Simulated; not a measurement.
**Tl: stress in a strained cell**

Aim: deform Tl (equal xy, yz and zx engineering shear strains of -3 %) and compute stress, forces and field gradients with LAPW, PAW and all-electron datasets made for the crystal.

Computed with an electronic-structure code (DFT PBE, scalar-relativistic, unless a step's input says otherwise).

### 1 Starting point

Symmetry: Fm-3m, No. 225, cubic system. Conventional cell: a = 4.330 Å, b = 4.330 Å, c = 4.330 Å, α = 90.00°, β = 90.00°, γ = 90.00°. Tl (site symmetry m-3m) is surrounded by 12 Tl at 3.06 Å.

As a file:

```xyz
1
Lattice="0.0000 2.1650 2.1650 2.1650 0.0000 2.1650 2.1650 2.1650 0.0000" Properties=species:S:1:pos:R:3 pbc="T T T"
Tl    0.0000    0.0000    0.0000
```

### 2 After the deformation

Space group Fm-3m before, R-3m after.

### 3 Full-potential LAPW

input.yaml reads:

```yaml
crystal:
  lattice:
    - [-0.06495, 2.132525, 2.132525]
    - [2.132525, -0.06495, 2.132525]
    - [2.132525, 2.132525, -0.06495]
  atoms:
    - { symbol: Tl, position: [0.0, 0.0, 0.0] }
kpoints:
  mp_grid: { grid: [14, 14, 14] }
scf:
  occupations: { method: fermi_dirac, width: 0.05 }
hamiltonian:
  xc: pbe
  pseudopotentials: { kind: all_electron, lapw: { basis_error: 0.001 } }
output:
  forces: true
  stress: true
  eigenvalues: true
```

The program printed (excerpt; [...] marks lines left out):

```text
LAPW: plane waves up to 7.679 Å⁻¹, error target 1.0e-3 eV per atom; small_component_spin mean_spin; Tl in spheres of 1.508 Å, 35 of its electrons in bands, Dirac shells []
[...]
Pseudopotentials: kind: all_electron
Pseudopotential: Tl, LAPW, valence charge 35, Koelling and Harmon's equation, gaussian nucleus
Functional definition: PBE
[...]
Crystal: 1 atoms, lattice volume = 20.282 Å³
Basis set: ecut = 224.65766675224023 eV, 167 PW (Γ), exchange–correlation at level 2
Bands: 22, of which v1, the nominal top of the filled ones, is band 18 counted from 1 (17 counted from 0)
Symmetry: 12 space group operations
Space group: R-3m (ITA 166), of the structure as read, at distance tolerance 2.7e-5 Å
k-points: 288 of 2744
[...]
SCF iter   1: F=—  HF=-550775.444898 eV  |F-HF|=—  |Δ(HF+E_count)|=         —  Δρ=8.01e-3  dr2=7.33e-3  ethr=2.08e-5  ⟨swp⟩=3.6  Hψ=42260  notcnv=0
[...]
SCF iter   7: F=-550775.390465 eV  HF=-550775.390465 eV  |F-HF|=1.46e-8  |Δ(HF+E_count)|=   2.66e-7  Δρ=1.84e-5  dr2=4.91e-8  ethr=2.08e-9  ⟨swp⟩=2.7  Hψ=18697  notcnv=0
[...]
SCF converged after 7 iterations
Free energy (F): -550775.390465 eV
[...]
E sigma→0 (E₀):  -550775.388670 eV
Entropy (-TS):   -0.003588 eV (-3.588 meV/atom)
Fermi energy:    23.862646 eV
[...]
--- Forces (eV/Å), atoms counted from 1 ---
  atom   1  Tl    -0.00000000    -0.00000000    -0.00000000
[...]
--- Stress (GPa, compression-positive) ---
       37.792521       1.145972       1.145972
        1.145972      37.792521       1.145972
        1.145972       1.145972      37.792521
  P = ⅓ Tr σ = 37.7925 GPa (377.925 kbar)
--- Band table (eV; the first three rows and the last of 288) ---
  k-point 0: bands = ["-103.3892", "-86.6555", "-86.6551", "-86.6544", "-86.6544", "-86.6525", "-86.6525", "-86.6516", "-48.6138", "-48.6138", "-48.6118", "10.7950", "11.2286", "11.2286", "11.4461", "11.9610", "11.9610", "34.6808", "36.2719", "36.2719", "37.9774", "41.5091"]
[...]
```

Run time: 24 s. Hardware: 1 thread, shared host.

This run gives: pressure 37.79 GPa; no gap.

### 4 Frozen-core PAW

input.yaml: that of step 3 with these lines changed.

```diff
@@ -13,3 +13,3 @@
   xc: pbe
-  pseudopotentials: { kind: all_electron, lapw: { basis_error: 0.001 } }
+  pseudopotentials: { kind: paw }
 output:
@@ -18 +18,2 @@
   eigenvalues: true
+  efg: { contact_densities: true }
```

The program printed (excerpt; [...] marks lines left out):

```text
Tl: output.efg is read without spin–orbit coupling, which moves field gradients at and beside such atoms by some per cent and up to a factor of two; PAW files take it under magnetization.noncollinear and magnetization.spin_orbit
[...]
Pseudopotentials: kind: paw
Pseudopotential: Tl, paw, valence charge 13, recommended cutoff 420 eV (normal)
Functional definition: PBE
[...]
Crystal: 1 atoms, lattice volume = 20.282 Å³
Basis set: ecut = 420 eV, 393 PW (Γ), exchange–correlation on 48×48×48 points (8 copies of the dense FFT grid, shifted against one another)
Bands: 11, of which v1, the nominal top of the filled ones, is band 7 counted from 1 (6 counted from 0)
Symmetry: 12 space group operations
Space group: R-3m (ITA 166), of the structure as read, at distance tolerance 2.7e-5 Å
k-points: 288 of 2744
[...]
SCF converged after 6 iterations
Free energy (F): -11443.320063 eV
[...]
E sigma→0 (E₀):  -11443.318269 eV
Entropy (-TS):   -0.003588 eV (-3.588 meV/atom)
Fermi energy:    16.494907 eV
[...]
--- Forces (eV/Å), atoms counted from 1 ---
  atom   1  Tl    -0.00000000     0.00000000     0.00000000
[...]
--- Stress (GPa, compression-positive) ---
       37.781252       1.146087       1.146087
        1.146087      37.781252       1.146087
        1.146087       1.146087      37.781252
  P = ⅓ Tr σ = 37.7813 GPa (377.813 kbar)
--- PAW observables at the nuclei: V_zz in 10²¹ V/m², potentials from the cell's mean, atoms counted from 1 ---
  atom   1  Tl V_zz =    -3.863332   η = 0.0000   by run symmetry: allowed
            electrostatic potential = -17143.682368 V   contact ρ = 15283727.815613 e/Å³
--- Band table (eV; the first three rows and the last of 288) ---
  k-point 0: bands = ["3.4267", "3.8622", "3.8622", "4.0793", "4.5948", "4.5948", "27.3125", "28.9033", "28.9033", "30.6082", "34.1421"]
[...]
```

Wall time 4 s (1 thread, shared host).

Read from it: pressure 37.78 GPa; no gap; Vzz Tl -3.86 (η = 0.00) (10²¹ V/m²).

### 5 All-electron PAW on datasets made for the crystal

input.yaml: that of step 4 with these lines changed.

```diff
@@ -13,3 +13,3 @@
   xc: pbe
-  pseudopotentials: { kind: paw }
+  pseudopotentials: { kind: all_electron, datasets: crystal }
 output:
```

The program printed (excerpt; [...] marks lines left out):

```text
[...]
Tl: output.efg is read without spin–orbit coupling, which moves field gradients at and beside such atoms by some per cent and up to a factor of two; PAW files take it under magnetization.noncollinear and magnetization.spin_orbit
[...]
Pseudopotentials: kind: all_electron
Pseudopotential: Tl, paw, valence charge 13, recommended cutoff 260 eV (normal), Koelling and Harmon's equation, gaussian nucleus
Functional definition: PBE
[...]
Crystal: 1 atoms, lattice volume = 20.282 Å³
Basis set: ecut = 260 eV, 175 PW (Γ), exchange–correlation on 32×32×32 points (8 copies of the dense FFT grid, shifted against one another)
Bands: 11, of which v1, the nominal top of the filled ones, is band 7 counted from 1 (6 counted from 0)
Symmetry: 12 space group operations
Space group: R-3m (ITA 166), of the structure as read, at distance tolerance 2.7e-5 Å
k-points: 288 of 2744
[...]
In the spheres:  the bands' charges fall short by 8.3e-7 e at most (sound up to 1e-3)
Fermi energy:    23.862633 eV
[...]
  The terms above E_closure are by the made datasets' own strengths, without shells solved beside the bands.
--- Forces (eV/Å), atoms counted from 1 ---
  atom   1  Tl    -0.00000000     0.00000000    -0.00000000
[...]
--- Stress (GPa, compression-positive) ---
       37.790629       1.146033       1.146033
        1.146033      37.790629       1.146033
        1.146033       1.146033      37.790629
  P = ⅓ Tr σ = 37.7906 GPa (377.906 kbar)
--- PAW observables at the nuclei: V_zz in 10²¹ V/m², potentials from the cell's mean, atoms counted from 1 ---
  atom   1  Tl V_zz =    -3.807105   η = 0.0000   by run symmetry: allowed
            electrostatic potential = -17143.572737 V   contact ρ = 15273790.884551 e/Å³
--- Band table (eV; the first three rows and the last of 288) ---
  k-point 0: bands = ["10.7950", "11.2286", "11.2286", "11.4461", "11.9611", "11.9611", "34.6806", "36.2718", "36.2718"]
[...]
```

It took 9.7 s on 1 thread, shared host.

This run gives: pressure 37.79 GPa; no gap; Vzz Tl -3.81 (η = 0.00) (10²¹ V/m²).

### 6 Stress and forces compared

Stress (GPa, compression positive):

```csv
method,xx,yy,zz,yz,xz,xy
LAPW,37.79,37.79,37.79,1.15,1.15,1.15
PAW,37.78,37.78,37.78,1.15,1.15,1.15
crystal datasets,37.79,37.79,37.79,1.15,1.15,1.15
```

```
          method  pressure (GPa)  Vzz Tl (10²¹ V/m²)  SCF cycles, all passes   time
            LAPW           37.79                   –                       7   24 s
             PAW           37.78               -3.86                       6    4 s
crystal datasets           37.79               -3.81                       7  9.7 s
```

### 7 What came out

| quantity | value |
| --- | --- |
| pressure | LAPW 37.79, PAW 37.78, crystal datasets 37.79 GPa |
| largest shear or deviatoric stress (LAPW) | 1.15 GPa |

**Reading.** The largest part of the stress beyond the pressure is 1.15 GPa in size. No run of the undeformed cell stands beside it, so the pressure holds what the given cell had before the change. PAW: stress within 0.01 GPa of LAPW. Crystal datasets: stress within 0.01 GPa of LAPW. Spin-orbit coupling is left out, though the cell holds Tl; in elements this heavy it can shift bands and gaps by tenths of an eV.
